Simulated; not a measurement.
**CuI: how the settings move a single-point run**

Question: which choices in the input matter for CuI?

Computed with an electronic-structure code (reference: DFT, PBE, all-electron PAW with datasets made for the crystal, scalar-relativistic, unless a step's input says otherwise).

**1. The starting structure**

Symmetry: P6_3mc, No. 186, hexagonal system. The conventional cell has a = 4.244 Å, b = 4.244 Å, c = 6.988 Å, α = 90.00°, β = 90.00°, γ = 120.00°. Cu (site symmetry 3m) is surrounded by 4 I at 2.59 to 2.61 Å. I (site symmetry 3m) has 4 Cu at 2.59 to 2.61 Å as nearest neighbours.

Coordinates:

```
Cu I
1.0
     4.24370    0.00000    0.00000
    -2.12185    3.67515    0.00000
     0.00000    0.00000    6.98836
Cu I
2 2
Direct
  0.66667 0.33333 0.87268
  0.33333 0.66667 0.37268
  0.66667 0.33333 0.50232
  0.33333 0.66667 0.00232
```

**2. Reference**

input.yaml reads:

```yaml
crystal:
  lattice:
    - [4.2436967527, 0.0, 0.0]
    - [-2.1218483763, 3.6751491938, 0.0]
    - [0.0, 0.0, 6.98835615]
  atoms:
    - { symbol: Cu, position: [0.6666666667, 0.3333333333, 0.87267872] }
    - { symbol: Cu, position: [0.3333333333, 0.6666666667, 0.37267872] }
    - { symbol: I, position: [0.6666666667, 0.3333333333, 0.50232128] }
    - { symbol: I, position: [0.3333333333, 0.6666666667, 0.00232128] }
kpoints:
  mp_grid: { grid: [7, 7, 4] }
  band_path:
    path:
      - [0.0, 0.0, 0.0]
      - [0.5, 0.0, 0.0]
      - [0.3333333333, 0.3333333333, 0.0]
      - [0.0, 0.0, 0.0]
      - [0.0, 0.0, 0.5]
      - [0.5, 0.0, 0.5]
      - [0.3333333333, 0.3333333333, 0.5]
      - [0.0, 0.0, 0.5]
      - [0.5, 0.0, 0.5]
    npoints: 8
scf:
  occupations: { method: fermi_dirac, width: 0.02 }
hamiltonian:
  xc: pbe
  pseudopotentials: { kind: all_electron, datasets: crystal }
output:
  forces: true
  stress: true
  eigenvalues: true
  efg: { contact_densities: true }
```

Run with:

```bash
> dft run input.yaml --threads 1 --pin off --max-ram 4096MiB --backend cpu --events-out ev --progress --plain --runs-dir out
```

Excerpt of the output:

```text
[...]
Basis set: ecut = 220 eV, 785 PW (Γ), exchange–correlation on 48×48×80 points (8 copies of the dense FFT grid, shifted against one another)
[...]
k-points: 24 of 196 (time reversal used)
[...]
SCF iter   1: F=—  HF=-477353.188748 eV  |F-HF|=—  |Δ(HF+E_count)|=         —  Δρ=3.94e-2  dr2=1.67e0  ethr=9.14e-3  ⟨swp⟩=4.5  Hψ=3218  notcnv=0
preconditioner: auto → Resta (q_TF=auto, 2.268 Å⁻¹)  ε∞=9.7  [insulator: Δε(μ)=0.546 eV  Ē_g=7.216 eV  σ=0.020 eV  W_gap=1.00  n_scr=22 (ndim 8)  ℏωp=21.3 eV  f_vac=0.016  D(μ)=0.00/eV (n_scr^D=0)  ε∞_Penn≈9.7]
SCF iter   2: F=—  HF=-477353.283432 eV  |F-HF|=—  |Δ(HF+E_count)|=   9.47e-2  Δρ=1.39e-2  dr2=2.37e-1  ethr=4.64e-3  ⟨swp⟩=3.9  Hψ=1560  notcnv=0  defer=1
[...]
SCF iter  13: F=—  HF=-477352.895918 eV  |F-HF|=—  |Δ(HF+E_count)|=   3.42e-7  Δρ=2.43e-5  dr2=6.94e-7  ethr=1.21e-10  ⟨swp⟩=4.4  Hψ=1741  notcnv=0
SCF iter  14: F=-477352.895918 eV  HF=-477352.895918 eV  |F-HF|=1.22e-9  |Δ(HF+E_count)|=   1.73e-7  Δρ=4.47e-6  dr2=1.97e-8  ethr=1.21e-10  ⟨swp⟩=4.0  Hψ=1666  notcnv=0
[...]
SCF converged after 14 iterations
Free energy (F): -477352.895898 eV
[...]
E sigma→0 (E₀):  -477352.895898 eV
[...]
Fermi energy:    10.259392 eV
[...]
  P = ⅓ Tr σ = 1.2843 GPa (12.843 kbar)
[...]
```

Run time: 87 s. Hardware: 1 thread, shared host.

**3. Changing settings: dispersion d3bj**

Changes to input.yaml since step 2:

```diff
@@ -29,2 +29,3 @@
   pseudopotentials: { kind: all_electron, datasets: crystal }
+  dispersion: d3bj
 output:
```

Run with:

```bash
> dft run input.yaml --threads 1 --pin off --max-ram 4096MiB --backend cpu --events-out ev --progress --plain --runs-dir out
```

What it wrote, shortened:

```text
[...]
I: output.efg is read without spin–orbit coupling, which moves field gradients at and beside such atoms by some per cent and up to a factor of two; PAW files take it under magnetization.noncollinear and magnetization.spin_orbit
[...]
Pseudopotentials: kind: all_electron
Pseudopotential: Cu, paw, valence charge 19, recommended cutoff 220 eV (normal), Koelling and Harmon's equation, gaussian nucleus
Pseudopotential: I, paw, valence charge 17, recommended cutoff 220 eV (normal), Koelling and Harmon's equation, gaussian nucleus
Functional definition: PBE
[...]
Crystal: 4 atoms, lattice volume = 108.992 Å³
Basis set: ecut = 220 eV, 785 PW (Γ), exchange–correlation on 48×48×80 points (8 copies of the dense FFT grid, shifted against one another)
Bands: 22, of which v1, the nominal top of the filled ones, is band 18 counted from 1 (17 counted from 0)
Symmetry: 12 space group operations
Space group: P63mc (ITA 186), of the structure as read, at distance tolerance 4.8e-5 Å
k-points: 24 of 196 (time reversal used)
[...]
SCF iter   1: F=—  HF=-477354.591646 eV  |F-HF|=—  |Δ(HF+E_count)|=         —  Δρ=3.94e-2  dr2=1.67e0  ethr=9.14e-3  ⟨swp⟩=4.5  Hψ=3218  notcnv=0
[...]
SCF iter  14: F=-477354.298816 eV  HF=-477354.298816 eV  |F-HF|=1.28e-9  |Δ(HF+E_count)|=   1.73e-7  Δρ=4.47e-6  dr2=1.97e-8  ethr=1.21e-10  ⟨swp⟩=4.0  Hψ=1666  notcnv=0
[...]
NSCF: frozen V_eff on 65 k-points
SCF converged after 14 iterations
[...]
  The terms above E_closure are by the made datasets' own strengths, without shells solved beside the bands.
--- Forces (eV/Å), atoms counted from 1 ---
  atom   1  Cu     0.00000000     0.00000000     0.04156933
  atom   2  Cu     0.00000000    -0.00000000     0.04156933
  atom   3  I      0.00000000     0.00000000    -0.04157638
  atom   4  I     -0.00000000    -0.00000000    -0.04157638
[...]
--- Stress (GPa, compression-positive) ---
       -1.154354       0.000000      -0.000000
        0.000000      -1.154354       0.000000
        0.000000      -0.000000      -0.781455
  P = ⅓ Tr σ = -1.0301 GPa (-10.301 kbar)
  It holds what live shells' own plane waves past their cutoff add
--- PAW observables at the nuclei: V_zz in 10²¹ V/m², potentials from the cell's mean, atoms counted from 1 ---
  atom   1  Cu V_zz =    -0.218664   η = 0.0000   by run symmetry: allowed
            electrostatic potential = -3755.604661 V   contact ρ = 147616.686258 e/Å³
  atom   2  Cu V_zz =    -0.218664   η = 0.0000   by run symmetry: allowed
            electrostatic potential = -3755.604661 V   contact ρ = 147616.686258 e/Å³
  atom   3  I  V_zz =    +1.984508   η = 0.0000   by run symmetry: allowed
            electrostatic potential = -8888.026530 V   contact ρ = 1603728.859202 e/Å³
  atom   4  I  V_zz =    +1.984508   η = 0.0000   by run symmetry: allowed
            electrostatic potential = -8888.026530 V   contact ρ = 1603728.859202 e/Å³
--- Band table (eV; the first three rows and the last of 24) ---
  k-point 0: bands = ["-4.5073", "-3.9256", "3.8663", "5.8614", "5.9410", "5.9410", "5.9498", "5.9498", "7.6420", "7.6420", "7.7441", "7.7441", "7.7495", "8.8898", "8.8898", "9.5719", "9.6403", "9.6403", "10.8641", "11.7204"]
[...]
```

Run time: 89 s. Hardware: 1 thread, shared host.

The energy moves by -350.7 meV/atom, nearly all of it the dispersion term itself (-350.7 meV/atom); that offset belongs to the model and is no gain or loss of stability; the pressure goes from 1.3 to -1.0 GPa.

**4. Changing settings: mp_grid.shift [0.5, 0.5, 0.5]**

Changes to input.yaml since step 2:

```diff
@@ -11,3 +11,3 @@
 kpoints:
-  mp_grid: { grid: [7, 7, 4] }
+  mp_grid: { grid: [7, 7, 4], shift: [0.5, 0.5, 0.5] }
   band_path:
```

Run with:

```bash
> dft run input.yaml --threads 1 --pin off --max-ram 4096MiB --backend cpu --events-out ev --progress --plain --runs-dir out
```

What it wrote:

```text
Warning: crystal.symmetry: narrowed to the stabiliser of the k-point mesh — unitary ops 12 → 4; excluded 8 operations that carry a point of the 7×7×4 mesh (shift [0.5, 0.5, 0.5]) off the mesh (the run samples exactly the mesh kpoints.mp_grid names, as under crystal.symmetry.detect: false, and its converged state has the mesh's symmetry, not the crystal's; ε∞, the Born charges and the force constants of a linear response (`dielectric:` by the response, `phonons.method: dfpt`) are averaged over those of the crystal's operations that the state keeps within a tolerance, where `mesh_tensors`, `unaveraged_element` or `gamma_mean_max_change_ev_ang2` stands beside them; a row that `dielectric.field_direction` solves alone is averaged likewise, with nothing beside; a Γ-centred mesh of equal divisions is mapped onto itself by every operation and keeps the whole group, as does a half-shifted one under kpoints.further_shifts: images)
hamiltonian.pseudopotentials.datasets: crystal makes datasets for this crystal and solves the spheres of its atoms anew in each pass: cutoff 220.0 eV, the density's 1100.0 eV; for an error of 0.50 meV an atom under PBE, 2.0 meV for the cell; an energy difference from a run of another recipe may be off by several times the error for the cell, under r2SCAN by more, where some 0.1 meV an atom stays at smaller errors; Cu in spheres of 1.376 Å, 11 of its electrons in bands, 8 on its site; I in spheres of 1.212 Å, 7 of its electrons in bands, 10 on its site; only band paths and densities of states list, in semicore columns, the levels of the semicore shells that are solved separately: 3s of Cu, 3p of Cu, 4d of I
I: output.efg is read without spin–orbit coupling, which moves field gradients at and beside such atoms by some per cent and up to a factor of two; PAW files take it under magnetization.noncollinear and magnetization.spin_orbit
Engine: dft
[... 4 set-up lines as earlier in the session ...]
  parameter kappa = 0.804
  parameter beta = 0.06672455060314922
  exchange = pbe_x(kappa = kappa, mu = beta*pi^2/3)
  correlation = pbe_c(beta = beta)
Crystal: 4 atoms, lattice volume = 108.992 Å³
Basis set: ecut = 220 eV, 785 PW (Γ), exchange–correlation on 48×48×80 points (8 copies of the dense FFT grid, shifted against one another)
Bands: 22, of which v1, the nominal top of the filled ones, is band 18 counted from 1 (17 counted from 0)
Symmetry: 4 space group operations
k-points: 32 of 196 (time reversal used)
Non-local potential: Cu, projectors of the file, l = 0: 1, l = 1: 1, l = 2: 2
Non-local potential: I, projectors of the file, l = 0: 1, l = 1: 1
PAW form: soft (Blöchl's): semilocal exchange-correlation on the pseudo side does not see the compensation charge
PAW one-centre angular grid: Cu, 590 points (default); XC on its mesh's 1925 points in the sphere
PAW one-centre angular grid: I, 110 points (default); XC on its mesh's 1817 points in the sphere
Initial density: superposition of atomic densities (neutral atoms: chi_scale 0, normalization atom)
Initial wavefunctions: pseudopotential atomic-orbital guess
Functional: x = pbe(κ = 0.804, μ = 0.2195149727645171), c = pbe(β = 0.06672455060314922)
iter 1 solved again at ethr=9.20e-3 eV; its pass at ethr=1.00e-1 eV (dr2=3.31e0 eV) is discarded
SCF iter   1: F=—  HF=-477353.191436 eV  |F-HF|=—  |Δ(HF+E_count)|=         —  Δρ=3.95e-2  dr2=1.67e0  ethr=9.20e-3  ⟨swp⟩=4.9  Hψ=4342  notcnv=0
preconditioner: auto → Resta (q_TF=auto, 2.268 Å⁻¹)  ε∞=9.8  [insulator: Δε(μ)=1.158 eV  Ē_g=7.213 eV  σ=0.020 eV  W_gap=1.00  n_scr=22 (ndim 8)  ℏωp=21.3 eV  f_vac=0.016  D(μ)=0.00/eV (n_scr^D=0)  ε∞_Penn≈9.8]
SCF iter   2: F=—  HF=-477353.286810 eV  |F-HF|=—  |Δ(HF+E_count)|=   9.54e-2  Δρ=1.40e-2  dr2=2.39e-1  ethr=4.65e-3  ⟨swp⟩=3.9  Hψ=2086  notcnv=0  defer=1
SCF iter   3: F=—  HF=-477352.937107 eV  |F-HF|=—  |Δ(HF+E_count)|=   3.50e-1  Δρ=1.50e-2  dr2=2.21e-1  ethr=6.63e-4  ⟨swp⟩=4.2  Hψ=2296  notcnv=0  defer=1
iter 4 solved again at ethr=5.91e-5 eV; its pass at ethr=6.15e-4 eV (dr2=2.13e-2 eV) is discarded
SCF iter   4: F=—  HF=-477352.891192 eV  |F-HF|=—  |Δ(HF+E_count)|=   4.59e-2  Δρ=4.45e-3  dr2=1.98e-2  ethr=5.91e-5  ⟨swp⟩=3.1  Hψ=3126  notcnv=0  defer=5
SCF iter   5: F=—  HF=-477352.891356 eV  |F-HF|=—  |Δ(HF+E_count)|=   1.64e-4  Δρ=9.95e-4  dr2=1.47e-3  ethr=5.50e-5  ⟨swp⟩=3.3  Hψ=1743  notcnv=0  defer=4
SCF iter   6: F=—  HF=-477352.897110 eV  |F-HF|=—  |Δ(HF+E_count)|=   5.75e-3  Δρ=5.99e-4  dr2=5.53e-4  ethr=4.08e-6  ⟨swp⟩=3.1  Hψ=1768  notcnv=0  defer=3
SCF iter   7: F=—  HF=-477352.897145 eV  |F-HF|=—  |Δ(HF+E_count)|=   3.49e-5  Δρ=3.65e-4  dr2=1.58e-4  ethr=1.54e-6  ⟨swp⟩=3.8  Hψ=1741  notcnv=0  defer=2
SCF iter   8: F=—  HF=-477352.897119 eV  |F-HF|=—  |Δ(HF+E_count)|=   2.61e-5  Δρ=9.71e-5  dr2=2.51e-5  ethr=4.38e-7  ⟨swp⟩=3.7  Hψ=1812  notcnv=0  defer=1
SCF iter   9: F=—  HF=-477352.897149 eV  |F-HF|=—  |Δ(HF+E_count)|=   2.96e-5  Δρ=6.41e-5  dr2=5.09e-6  ethr=6.97e-8  ⟨swp⟩=3.3  Hψ=1786  notcnv=0  defer=1
SCF iter  10: F=—  HF=-477352.897153 eV  |F-HF|=—  |Δ(HF+E_count)|=   3.82e-6  Δρ=2.11e-5  dr2=7.02e-7  ethr=1.41e-8  ⟨swp⟩=3.0  Hψ=1543  notcnv=0  defer=1
SCF iter  11: F=—  HF=-477352.897153 eV  |F-HF|=—  |Δ(HF+E_count)|=   7.33e-7  Δρ=7.00e-6  dr2=5.74e-8  ethr=1.95e-9  ⟨swp⟩=3.0  Hψ=1759  notcnv=0  defer=1
SCF iter  12: F=—  HF=-477352.897179 eV  |F-HF|=—  |Δ(HF+E_count)|=   2.62e-5  Δρ=1.26e-5  dr2=4.40e-8  ethr=1.59e-10  ⟨swp⟩=4.0  Hψ=2185  notcnv=0  defer=1
SCF iter  13: F=—  HF=-477352.897180 eV  |F-HF|=—  |Δ(HF+E_count)|=   2.77e-7  Δρ=2.35e-5  dr2=6.52e-7  ethr=1.22e-10  ⟨swp⟩=4.2  Hψ=2318  notcnv=0  defer=1
SCF iter  14: F=-477352.897180 eV  HF=-477352.897180 eV  |F-HF|=4.60e-9  |Δ(HF+E_count)|=   1.17e-7  Δρ=4.92e-6  dr2=2.44e-8  ethr=1.22e-10  ⟨swp⟩=4.0  Hψ=2212  notcnv=0  defer=1
SCF 1 converged in 14 iterations: F = -477352.897159 eV  dr2 = 2.44e-8
  Residual-converged pass: ⟨swp⟩=2.9  Hψ=1665  notcnv=0  max |occ|·‖R‖ = 6.6e-6 eV (tolerance 6.7e-6 eV)  dr2=2.40e-8  dr2_onsite=3.03e-8  max |Δocc| = 0.0e0
NSCF: frozen V_eff on 65 k-points
SCF converged after 14 iterations
Free energy (F): -477352.897159 eV
Harris-Foulkes:  -477352.897159 eV  (|F-HF|=4.60e-9)
Internal energy: -477352.897159 eV  (E = F + TS)
E sigma→0 (E₀):  -477352.897159 eV
Past the cutoff: the bands carry plane waves up to 1.75 times it, of which those up to 1.5 times it add -0.000579 eV an atom, each by itself; the spheres take 0.000523 eV an atom off the energy for waves past 1.75 times it
By the cutoff:   a pressure is off by up to 0.008 GPa (1.2 times the spheres' own share and the shells' term, over an atom's volume, and 0.004 GPa: a bound that held against runs at twice the plane waves)
Past the cutoffs: a stress includes 0.0041 GPa for waves and charges beyond them, in addition to the slope of what the spheres take
In the spheres:  the bands' charges fall short by 1.5e-6 e at most (sound up to 1e-3), those of shells solved beside the bands by 3.7e-7 e (sound up to 5e-4)
Fermi energy:    10.475888 eV
--- Per-component energies (eV) ---
  The terms above E_closure are by the made datasets' own strengths, without shells solved beside the bands.
--- Forces (eV/Å), atoms counted from 1 ---
  atom   1  Cu    -0.00038133     0.00022016     0.04587902
  atom   2  Cu     0.00038133    -0.00022016     0.04587902
  atom   3  I     -0.00030847     0.00017809    -0.04588971
  atom   4  I      0.00030847    -0.00017809    -0.04588971
  max |Σ_I F_I| component: 2.14e-5 eV/Å
--- Stress (GPa, compression-positive) ---
        1.157583       0.004279       0.000000
        0.004279       1.162524       0.000000
        0.000000       0.000000       1.519667
  P = ⅓ Tr σ = 1.2799 GPa (12.799 kbar)
  It holds what live shells' own plane waves past their cutoff add
--- PAW observables at the nuclei: V_zz in 10²¹ V/m², potentials from the cell's mean, atoms counted from 1 ---
  atom   1  Cu V_zz =    -0.221342   η = 0.0427   by run symmetry: allowed
            electrostatic potential = -3755.603998 V   contact ρ = 147616.712780 e/Å³
  atom   2  Cu V_zz =    -0.221342   η = 0.0427   by run symmetry: allowed
            electrostatic potential = -3755.603998 V   contact ρ = 147616.712780 e/Å³
  atom   3  I  V_zz =    +1.966188   η = 0.0561   by run symmetry: allowed
            electrostatic potential = -8888.025530 V   contact ρ = 1603729.013777 e/Å³
  atom   4  I  V_zz =    +1.966188   η = 0.0561   by run symmetry: allowed
            electrostatic potential = -8888.025530 V   contact ρ = 1603729.013777 e/Å³
--- Band table (eV; the first three rows and the last of 32) ---
  k-point 0: bands = ["-4.4219", "-3.9127", "4.0268", "5.6108", "5.7198", "5.8626", "5.9355", "5.9432", "7.6220", "7.6405", "7.7037", "7.7480", "7.8200", "8.5861", "8.7469", "9.0630", "9.4003", "9.4916", "11.7120", "12.3218"]
  k-point 1: bands = ["-4.2843", "-4.0743", "4.4640", "5.1107", "5.7816", "5.8402", "5.9279", "5.9340", "7.6687", "7.6807", "7.7181", "7.7255", "8.0607", "8.5596", "8.7484", "8.9464", "9.0620", "9.2498", "12.4853", "12.5093"]
  k-point 2: bands = ["-4.2284", "-3.8136", "4.2496", "5.0107", "5.2029", "5.8176", "5.8822", "5.9340", "7.5638", "7.6314", "7.6742", "7.7622", "7.8721", "8.1320", "8.3906", "8.5057", "9.1111", "9.1893", "12.3765", "12.8530"]
  k-point 31: bands = ["-3.8597", "-3.7827", "3.8880", "4.0318", "5.6178", "5.8322", "5.8491", "5.8903", "7.7096", "7.7100", "7.7486", "7.7662", "7.7737", "7.7936", "8.2460", "8.2960", "8.5820", "8.6229", "11.9790", "12.3624"]
```

Wall time 1.7 min (1 thread, shared host).

Changing the k-point mesh moves the energy by -0.3 meV/atom, and the gap on the mesh goes from 1.22 to 1.81 eV. The energy is not variational in the mesh, so the sign tells nothing. A gap read on a mesh depends on which points the mesh holds, and a coarse mesh shifts the density too.

**5. Comparison**

```csv
run,ending,energy change,pressure (GPa),gap (eV),force (eV/Å),cycles,time
reference,converged,0,1.3,1.22,0.05,14,87 s
1: dispersion d3bj,converged,-350.7 meV/atom (offset of the dispersion model),-1.0,1.22,0.04,14,89 s
"2: mp_grid.shift [0.5, 0.5, 0.5]",converged,-0.3 meV/atom,1.3,1.81,0.05,14,1.7 min
```

Residual by cycle in the longest SCF loop of each run; runs are numbered as in the table. The quantity is the density residual dr2, in eV.

```csv
cycle,reference,run 1,run 2
1,1.67,1.67,1.67
2,0.237,0.237,0.239
3,0.221,0.221,0.221
5,0.00146,0.00146,0.00147
6,5.4e-4,5.4e-4,5.5e-4
7,1.6e-4,1.6e-4,1.6e-4
8,2.6e-5,2.6e-5,2.5e-5
9,4.4e-6,4.4e-6,5.1e-6
10,6.3e-7,6.3e-7,7.0e-7
12,4.4e-8,4.4e-8,4.4e-8
13,6.9e-7,6.9e-7,6.5e-7
14,2.0e-8,2.0e-8,2.4e-8
```

What this shows: «mp_grid.shift [0.5, 0.5, 0.5]» moves the energy by -0.3 meV/atom. The pressure spans -1.0 to 1.3 GPa over the reference and the converged variants. The gap spans 1.22 to 1.81 eV over the reference and the converged variants (gaps read on unlike meshes, which can miss the band edges). The gap of the reference lacks spin-orbit coupling, though the cell holds I.

These are semilocal Kohn-Sham gaps, which aren't the measured quantity. Such gaps usually fall short of the measured ones; spin-orbit coupling, left out here, narrows gaps with I, so the two errors partly cancel.
